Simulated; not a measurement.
# Hs in [Rn] 5f14 6d6 7s2: an all-electron calculation

What are the levels of neutral hassium, how large are its shells, and how does its energy divide?

The numbers are computed with a radial shooting solver on a logarithmic mesh, Libxc functionals (Dirac Kohn-Sham, PBE, spin-unpolarised, spherical densities, finite nucleus; open shells fill j = l - 1/2 first), except any that are marked as measured or tabulated.

### 1 Starting point

* element: hassium (Z = 108)
* charge: 0
* electrons: 108
* configuration: [Rn] 5f14 6d6 7s2
* nuclear rms radius: 5.9666 fm

In the logs a row gives level, spin channel, occupation and eigenvalue; Etot, Ekin, Encl (electron-nucleus), Eh (Hartree) and Exc are energies, all in hartree; err is the last residual, it the number of iterations.

### 2 Self-consistent calculation

Input:

```text
Z 108
configuration [Rn] 5f14 6d6 7s2 7p0 6f0
relativity Dirac
functional pbe,pbe
spin unpolarised
j_filling energy
nucleus finite rms 5.9666 fm
c 137.035999084
```

Launch:

```
python run_ks.py task.json out
```

This one command runs every case of the session in turn.

Standard output:

```text
1s1/2   1   2.0000       -6374.98318588
2s1/2   1   2.0000       -1272.30809661
2p1/2   1   2.0000       -1237.44058858
2p3/2   1   4.0000        -912.87318255
3s1/2   1   2.0000        -337.07504364
3p1/2   1   2.0000        -320.21695174
3p3/2   1   4.0000        -242.41181939
3d3/2   1   4.0000        -215.95815399
3d5/2   1   6.0000        -202.05680942
4s1/2   1   2.0000         -93.99665002
4p1/2   1   2.0000         -85.85830484
4p3/2   1   4.0000         -64.02702014
4d3/2   1   4.0000         -51.30921779
4d5/2   1   6.0000         -47.64847474
4f5/2   1   6.0000         -30.91996911
4f7/2   1   8.0000         -29.86018727
5s1/2   1   2.0000         -23.24445950
5p1/2   1   2.0000         -19.69350542
5p3/2   1   4.0000         -13.64633583
5d3/2   1   4.0000          -8.46522536
5d5/2   1   6.0000          -7.59236252
5f5/2   1   6.0000          -1.62159352
5f7/2   1   8.0000          -1.45676788
6s1/2   1   2.0000          -3.78789675
6p1/2   1   2.0000          -2.59538256
6p3/2   1   4.0000          -1.48057605
6d3/2   1   4.0000          -0.22164202
6d5/2   1   2.0000          -0.15286686
7s1/2   1   2.0000          -0.27681011
7p1/2   1   0.0000          -0.08609059
7p3/2   1   0.0000          -0.02972259
6f5/2   1   0.0000           0.00026757
6f7/2   1   0.0000           0.00026757
Etot -42861.345645188405
Ekin 58845.1303982762
Encl -116542.1432498165
Eh 15488.462420030255
Exc -652.7952136783658
err 1.8993579556021792e-09
it 15
```

It took 0.31 s on 1 thread of Arm Neoverse N1, shared host; peak memory 0.23 GiB.

Residual by iteration: 2.3e+01, 1.3e+01, 2.3e+00, 2.4e-01, 4.5e-02, 1.5e-02, 8.4e-03, 6.8e-04, 4.7e-04, 5.1e-05, 1.1e-05, 6.2e-08, 4.3e-08, 1.9e-09, 1.9e-09.

### 3 Radial structure

Sizes of the orbitals, from the radial functions (bohr):

| level | occupation | energy (eV) | <r> | outermost maximum (interpolated) | 90 % within | nodes |
| --- | --- | --- | --- | --- | --- | --- |
| 1s1/2 | 2 | -173472 | 0.01052 | 0.00581 | 0.0199 | 0 |
| 2s1/2 | 2 | -34621 | 0.04319 | 0.0371 | 0.0695 | 1 |
| 2p1/2 | 2 | -33672 | 0.03386 | 0.0248 | 0.0589 | 0 |
| 2p3/2 | 4 | -24841 | 0.04655 | 0.0361 | 0.0759 | 0 |
| 3s1/2 | 2 | -9172.3 | 0.1139 | 0.106 | 0.169 | 2 |
| 3p1/2 | 2 | -8713.5 | 0.1056 | 0.0971 | 0.161 | 1 |
| 3p3/2 | 4 | -6596.4 | 0.1282 | 0.119 | 0.193 | 1 |
| 3d3/2 | 4 | -5876.5 | 0.1095 | 0.0903 | 0.171 | 0 |
| 3d5/2 | 6 | -5498.2 | 0.1158 | 0.0958 | 0.179 | 0 |
| 4s1/2 | 2 | -2557.8 | 0.2447 | 0.236 | 0.351 | 3 |
| 4p1/2 | 2 | -2336.3 | 0.2404 | 0.230 | 0.349 | 2 |
| 4p3/2 | 4 | -1742.3 | 0.2822 | 0.271 | 0.407 | 2 |
| 4d3/2 | 4 | -1396.2 | 0.2741 | 0.257 | 0.405 | 1 |
| 4d5/2 | 6 | -1296.6 | 0.2855 | 0.267 | 0.420 | 1 |
| 4f5/2 | 6 | -841.38 | 0.2655 | 0.220 | 0.405 | 0 |
| 4f7/2 | 8 | -812.54 | 0.2708 | 0.224 | 0.412 | 0 |
| 5s1/2 | 2 | -632.51 | 0.4883 | 0.472 | 0.688 | 4 |
| 5p1/2 | 2 | -535.89 | 0.4981 | 0.478 | 0.707 | 3 |
| 5p3/2 | 4 | -371.34 | 0.5824 | 0.556 | 0.826 | 3 |
| 5d3/2 | 4 | -230.35 | 0.6225 | 0.579 | 0.899 | 2 |
| 5d5/2 | 6 | -206.60 | 0.6490 | 0.601 | 0.938 | 2 |
| 6s1/2 | 2 | -103.07 | 1.029 | 0.956 | 1.45 | 5 |
| 6p1/2 | 2 | -70.624 | 1.114 | 1.01 | 1.59 | 4 |
| 5f5/2 | 6 | -44.126 | 0.7939 | 0.664 | 1.21 | 1 |
| 6p3/2 | 4 | -40.289 | 1.368 | 1.22 | 1.97 | 4 |
| 5f7/2 | 8 | -39.641 | 0.8147 | 0.678 | 1.25 | 1 |
| 7s1/2 | 2 | -7.532 | 2.807 | 2.37 | 4.14 | 6 |
| 6d3/2 | 4 | -6.031 | 2.003 | 1.55 | 3.12 | 3 |
| 6d5/2 | 2 | -4.160 | 2.210 | 1.66 | 3.49 | 3 |
| 7p1/2 | 0 | -2.343 | 3.815 | 2.96 | 5.90 | 5 |

The radial density on a logarithmic grid:

| r (bohr) | 4πr²ρ (e/bohr) |
| --- | --- |
| 0.000466 | 24.46 |
| 0.000758 | 43.32 |
| 0.00124 | 72.63 |
| 0.00201 | 113.1 |
| 0.00328 | 158.0 |
| 0.00534 | 187.2 |
| 0.00870 | 179.6 |
| 0.0142 | 159.7 |
| 0.0231 | 192.4 |
| 0.0376 | 212.3 |
| 0.0613 | 180.3 |
| 0.0990 | 217.8 |
| 0.161 | 148.9 |
| 0.263 | 153.7 |
| 0.428 | 66.38 |
| 0.698 | 52.54 |
| 1.14 | 20.25 |
| 1.85 | 6.428 |
| 3.02 | 1.794 |
| 4.91 | 0.1895 |

Slater integrals of the outer shells (eV):

| integral | shells | value |
| --- | --- | --- |
| F0 | 6d5/2, 6d5/2 | 11.244 |
| F2 | 6d5/2, 6d5/2 | 5.741 |
| F4 | 6d5/2, 6d5/2 | 3.755 |
| F0 | 6d5/2, 6d3/2 | 11.766 |
| F2 | 6d5/2, 6d3/2 | 6.014 |
| F4 | 6d5/2, 6d3/2 | 3.939 |
| G0 | 6d5/2, 6d3/2 | 11.627 |
| G2 | 6d5/2, 6d3/2 | 5.981 |
| G4 | 6d5/2, 6d3/2 | 3.927 |
| F0 | 6d5/2, 7s1/2 | 9.639 |

X-ray form factor f at sin θ/λ (1/Å): 0.05: 106.53, 0.15: 97.76, 0.25: 87.48, 0.4: 73.90, 0.6: 59.89, 1: 42.80, 1.5: 31.31.

### 4 What came out

| quantity | value |
| --- | --- |
| total energy | -42861.3456 hartree |
| exchange-correlation share of it | 1.52 % |
| −T/E | 1.3729 |
| highest occupied level | 6d5/2, -4.160 eV |
| most extended occupied level | 7s1/2, <r> = 2.81 bohr |
| radius at density 0.001 e/bohr³ | 4.63 bohr |
| maxima of the radial density | 5 |
| ionisation energy, NIST | 7.6 (semi-emp.) eV |

7 principal shells are occupied and 5 maxima appear in the radial density; where shells overlap, one shows as a shoulder or not at all. −T/E is 1.373: with relativity the kinetic term as defined here no longer equals −E. The top level binds by 4.160 eV, 55 % of the NIST ionisation energy of 7.6 eV; the potential of a semilocal functional falls off too fast, so its top eigenvalue is too shallow. Spin polarisation and multiplet splitting are left out.
